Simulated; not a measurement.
# NbIr: stress in a strained cell

NbIr is deformed so: x and y strained by +2 %, z held. What stress and forces result, by LAPW, PAW and all-electron datasets made for the crystal?

Method: DFT PBE, scalar-relativistic.

## 1. The starting structure

The structure is tetragonal, space group P4/mmm (No. 123). The conventional cell has a = 2.848 Å, b = 2.848 Å, c = 3.863 Å, α = 90.00°, β = 90.00°, γ = 90.00°. Nb (site symmetry 4/mmm) is surrounded by 8 Ir at 2.79 Å and 4 Nb at 2.85 Å. Ir (site symmetry 4/mmm) is surrounded by 8 Nb at 2.79 Å and 4 Ir at 2.85 Å.

As a file:

```cif
data_structure
_symmetry_space_group_name_H-M 'P 1'
_symmetry_Int_Tables_number 1
_cell_length_a 2.8480
_cell_length_b 2.8480
_cell_length_c 3.8630
_cell_angle_alpha 90.000
_cell_angle_beta 90.000
_cell_angle_gamma 90.000
_cell_volume 31.33
loop_
_atom_site_label
_atom_site_type_symbol
_atom_site_fract_x
_atom_site_fract_y
_atom_site_fract_z
_atom_site_occupancy
Nb1 Nb 0.50000 0.50000 0.50000 1
Ir1 Ir 0.00000 0.00000 0.00000 1
```

Atoms are numbered in the order of the input: Nb1, Ir2.

## 2. The deformed structure

Space group P4/mmm before, P4/mmm after.

## 3. Full-potential LAPW

Contents of input.yaml:

```yaml
crystal:
  lattice:
    - [2.90496, 0.0, 0.0]
    - [0.0, 2.90496, 0.0]
    - [0.0, 0.0, 3.863]
  atoms:
    - { symbol: Nb, position: [0.5, 0.5, 0.5] }
    - { symbol: Ir, position: [0.0, 0.0, 0.0] }
kpoints:
  mp_grid: { grid: [14, 14, 11] }
scf:
  occupations: { method: fermi_dirac, width: 0.08 }
hamiltonian:
  xc: pbe
  pseudopotentials: { kind: all_electron, lapw: { basis_error: 0.0005 } }
output:
  forces: true
  stress: true
  eigenvalues: true
```

The log of the run, shortened:

```text
LAPW: plane waves up to 8.250 Å⁻¹, error target 5.0e-4 eV per atom; small_component_spin mean_spin; Nb in spheres of 1.369 Å, 29 of its electrons in bands, Dirac shells []; Ir in spheres of 1.451 Å, 41 of its electrons in bands, Dirac shells []
[...]
Pseudopotentials: kind: all_electron
Pseudopotential: Nb, LAPW, valence charge 29, Koelling and Harmon's equation, gaussian nucleus
Pseudopotential: Ir, LAPW, valence charge 41, Koelling and Harmon's equation, gaussian nucleus
Functional definition: PBE
[...]
Crystal: 2 atoms, lattice volume = 32.599 Å³
Basis set: ecut = 259.31052059801914 eV, 311 PW (Γ), exchange–correlation at level 2
Bands: 42, of which v1, the nominal top of the filled ones, is band 35 counted from 1 (34 counted from 0)
Symmetry: 16 space group operations
Space group: P4/mmm (ITA 123), of the structure as read, at distance tolerance 3.2e-5 Å
k-points: 216 of 2156
[...]
SCF iter   1: F=—  HF=-588974.201994 eV  |F-HF|=—  |Δ(HF+E_count)|=         —  Δρ=7.55e-2  dr2=3.66e0  ethr=5.23e-3  ⟨swp⟩=2.0  Hψ=55395  notcnv=0
[...]
the basis was enlarged: its passes take 2.0 MiB over the memory plan, 1 of 1 planned eigensolver slots
[...]
SCF iter  11: F=-588972.778048 eV  HF=-588972.778049 eV  |F-HF|=9.58e-8  |Δ(HF+E_count)|=   2.78e-7  Δρ=1.30e-5  dr2=9.62e-8  ethr=1.49e-9  ⟨swp⟩=2.0  Hψ=27092  notcnv=0
[...]
SCF converged after 11 iterations
Free energy (F): -588972.778048 eV
[...]
E sigma→0 (E₀):  -588972.760357 eV
Entropy (-TS):   -0.035383 eV (-17.692 meV/atom)
Fermi energy:    24.780616 eV
[...]
--- Forces (eV/Å), atoms counted from 1 ---
  atom   1  Nb     0.00000000     0.00000000     0.00000000
  atom   2  Ir    -0.00000000     0.00000000     0.00000000
[...]
--- Stress (GPa, compression-positive) ---
       -4.750359       0.000000       0.000000
        0.000000      -4.750359       0.000000
        0.000000       0.000000      -0.773417
  P = ⅓ Tr σ = -3.4247 GPa (-34.247 kbar)
--- Band table (eV; the first three rows and the last of 216) ---
[...]
```

It took 75 s on 1 thread, shared host.

In short: pressure -3.42 GPa; no gap.

## 4. PAW with frozen cores

input.yaml, as its differences from that of step 3:

```diff
@@ -14,3 +14,3 @@
   xc: pbe
-  pseudopotentials: { kind: all_electron, lapw: { basis_error: 0.0005 } }
+  pseudopotentials: { kind: paw }
 output:
@@ -19 +19,2 @@
   eigenvalues: true
+  efg: { contact_densities: true }
```

The log of the run, shortened:

```text
Nb, Ir: output.efg is read without spin–orbit coupling, which moves field gradients at and beside such atoms by some per cent and up to a factor of two; PAW files take it under magnetization.noncollinear and magnetization.spin_orbit
[...]
Pseudopotentials: kind: paw
Pseudopotential: Nb, paw, valence charge 13, recommended cutoff 420 eV (normal)
Pseudopotential: Ir, paw, valence charge 17, recommended cutoff 420 eV (normal)
[... 1 set-up line as earlier in the session ...]
[...]
Crystal: 2 atoms, lattice volume = 32.599 Å³
Basis set: ecut = 420 eV, 633 PW (Γ), exchange–correlation on 40×40×54 points (8 copies of the dense FFT grid, shifted against one another)
Bands: 19, of which v1, the nominal top of the filled ones, is band 15 counted from 1 (14 counted from 0)
[... 2 set-up lines as earlier in the session ...]
k-points: 216 of 2156
[...]
  atom   1  Nb     0.00000000     0.00000000     0.00000000
  atom   2  Ir    -0.00000000     0.00000000     0.00000000
[...]
--- Stress (GPa, compression-positive) ---
       -4.749656       0.000000       0.000000
        0.000000      -4.749656       0.000000
        0.000000       0.000000      -0.765415
  P = ⅓ Tr σ = -3.4216 GPa (-34.216 kbar)
--- PAW observables at the nuclei: V_zz in 10²¹ V/m², potentials from the cell's mean, atoms counted from 1 ---
  atom   1  Nb V_zz =    -0.061215   η = 0.0000   by run symmetry: allowed
            electrostatic potential = -6149.098506 V   contact ρ = 540923.219519 e/Å³
  atom   2  Ir V_zz =    +2.616584   η = 0.0000   by run symmetry: allowed
            electrostatic potential = -15791.804281 V   contact ρ = 11166205.133753 e/Å³
--- Band table (eV; the first three rows and the last of 216) ---
  k-point 0: bands = ["-71.0786", "-34.0537", "-27.9670", "-27.8530", "-27.8530", "-10.1412", "-9.6770", "-9.6770", "12.5983", "15.2395", "15.6305", "18.6573", "18.6573", "20.1029", "20.4486", "22.4053", "24.7610", "25.0306", "25.1015"]
[...]
```

Run time: 6 s. Hardware: 1 thread, shared host.

Read from it: pressure -3.42 GPa; no gap; Vzz Nb1 -0.06 (η = 0.00), Ir2 2.62 (η = 0.00) (10²¹ V/m²).

## 5. Datasets made for this crystal

input.yaml, as its differences from that of step 4:

```diff
@@ -14,3 +14,3 @@
   xc: pbe
-  pseudopotentials: { kind: paw }
+  pseudopotentials: { kind: all_electron, datasets: crystal }
 output:
```

The log of the run, shortened:

```text
[...]
band count auto-derived: 21 (N_el = 30.0; filled up to band 15; 19 by the electrons, moments and atoms)
Nb, Ir: output.efg is read without spin–orbit coupling, which moves field gradients at and beside such atoms by some per cent and up to a factor of two; PAW files take it under magnetization.noncollinear and magnetization.spin_orbit
[...]
[... 1 set-up line as earlier in the session ...]
Pseudopotential: Nb, paw, valence charge 13, recommended cutoff 260 eV (normal), Koelling and Harmon's equation, gaussian nucleus
Pseudopotential: Ir, paw, valence charge 17, recommended cutoff 260 eV (normal), Koelling and Harmon's equation, gaussian nucleus
[... 1 set-up line as earlier in the session ...]
[...]
Crystal: 2 atoms, lattice volume = 32.599 Å³
Basis set: ecut = 260 eV, 311 PW (Γ), exchange–correlation on 32×32×48 points (8 copies of the dense FFT grid, shifted against one another)
[...]
  atom   1  Nb     0.00000000     0.00000000     0.00000000
  atom   2  Ir    -0.00000000    -0.00000000     0.00000000
[...]
--- Stress (GPa, compression-positive) ---
       -4.746607       0.000000       0.000000
        0.000000      -4.746607       0.000000
        0.000000       0.000000      -0.769147
  P = ⅓ Tr σ = -3.4208 GPa (-34.208 kbar)
--- PAW observables at the nuclei: V_zz in 10²¹ V/m², potentials from the cell's mean, atoms counted from 1 ---
  atom   1  Nb V_zz =    -0.053121   η = 0.0000   by run symmetry: allowed
            electrostatic potential = -6149.180925 V   contact ρ = 540983.168835 e/Å³
  atom   2  Ir V_zz =    +2.657528   η = 0.0000   by run symmetry: allowed
            electrostatic potential = -15791.788763 V   contact ρ = 11160021.784785 e/Å³
--- Band table (eV; the first three rows and the last of 216) ---
  k-point 0: bands = ["-67.2182", "-30.1841", "-24.0998", "-23.9874", "-23.9874", "-6.2705", "-5.8068", "-5.8068", "16.4695", "19.1091", "19.5002", "22.5280", "22.5280", "23.9734", "24.3177", "26.2756", "28.6292", "28.9008", "28.9712"]
[...]
```

Run time: 35 s. Hardware: 1 thread, shared host.

Read from it: pressure -3.42 GPa; no gap; Vzz Nb1 -0.05 (η = 0.00), Ir2 2.66 (η = 0.00) (10²¹ V/m²).

## 6. Stress and forces compared

Stress (GPa, compression positive):

| method | xx | yy | zz | yz | xz | xy |
| --- | --- | --- | --- | --- | --- | --- |
| LAPW | -4.75 | -4.75 | -0.77 | 0.00 | 0.00 | 0.00 |
| PAW | -4.75 | -4.75 | -0.77 | 0.00 | 0.00 | 0.00 |
| crystal datasets | -4.75 | -4.75 | -0.77 | 0.00 | 0.00 | 0.00 |

| method | pressure (GPa) | Vzz Nb1 (10²¹ V/m²) | Vzz Ir2 (10²¹ V/m²) | SCF cycles, all passes | time |
| --- | --- | --- | --- | --- | --- |
| LAPW | -3.42 | – | – | 11 | 75 s |
| PAW | -3.42 | -0.06 | 2.62 | 6 | 6 s |
| crystal datasets | -3.42 | -0.05 | 2.66 | 10 | 35 s |

## 7. Summary of results

```
                                 quantity                                              value
                                 pressure  LAPW -3.42, PAW -3.42, crystal datasets -3.42 GPa
largest shear or deviatoric stress (LAPW)                                           2.65 GPa
```

**Reading.** The largest part of the stress beyond the pressure is 2.65 GPa in size, in the zz component; the atoms are carried along and not relaxed. No run of the undeformed cell stands beside it, so the pressure holds what the given cell had before the change. PAW: stress within 0.01 GPa of LAPW. Crystal datasets: stress within 0.01 GPa of LAPW. Spin-orbit coupling is left out, though the cell holds Ir; in elements this heavy it can shift bands and gaps by tenths of an eV.
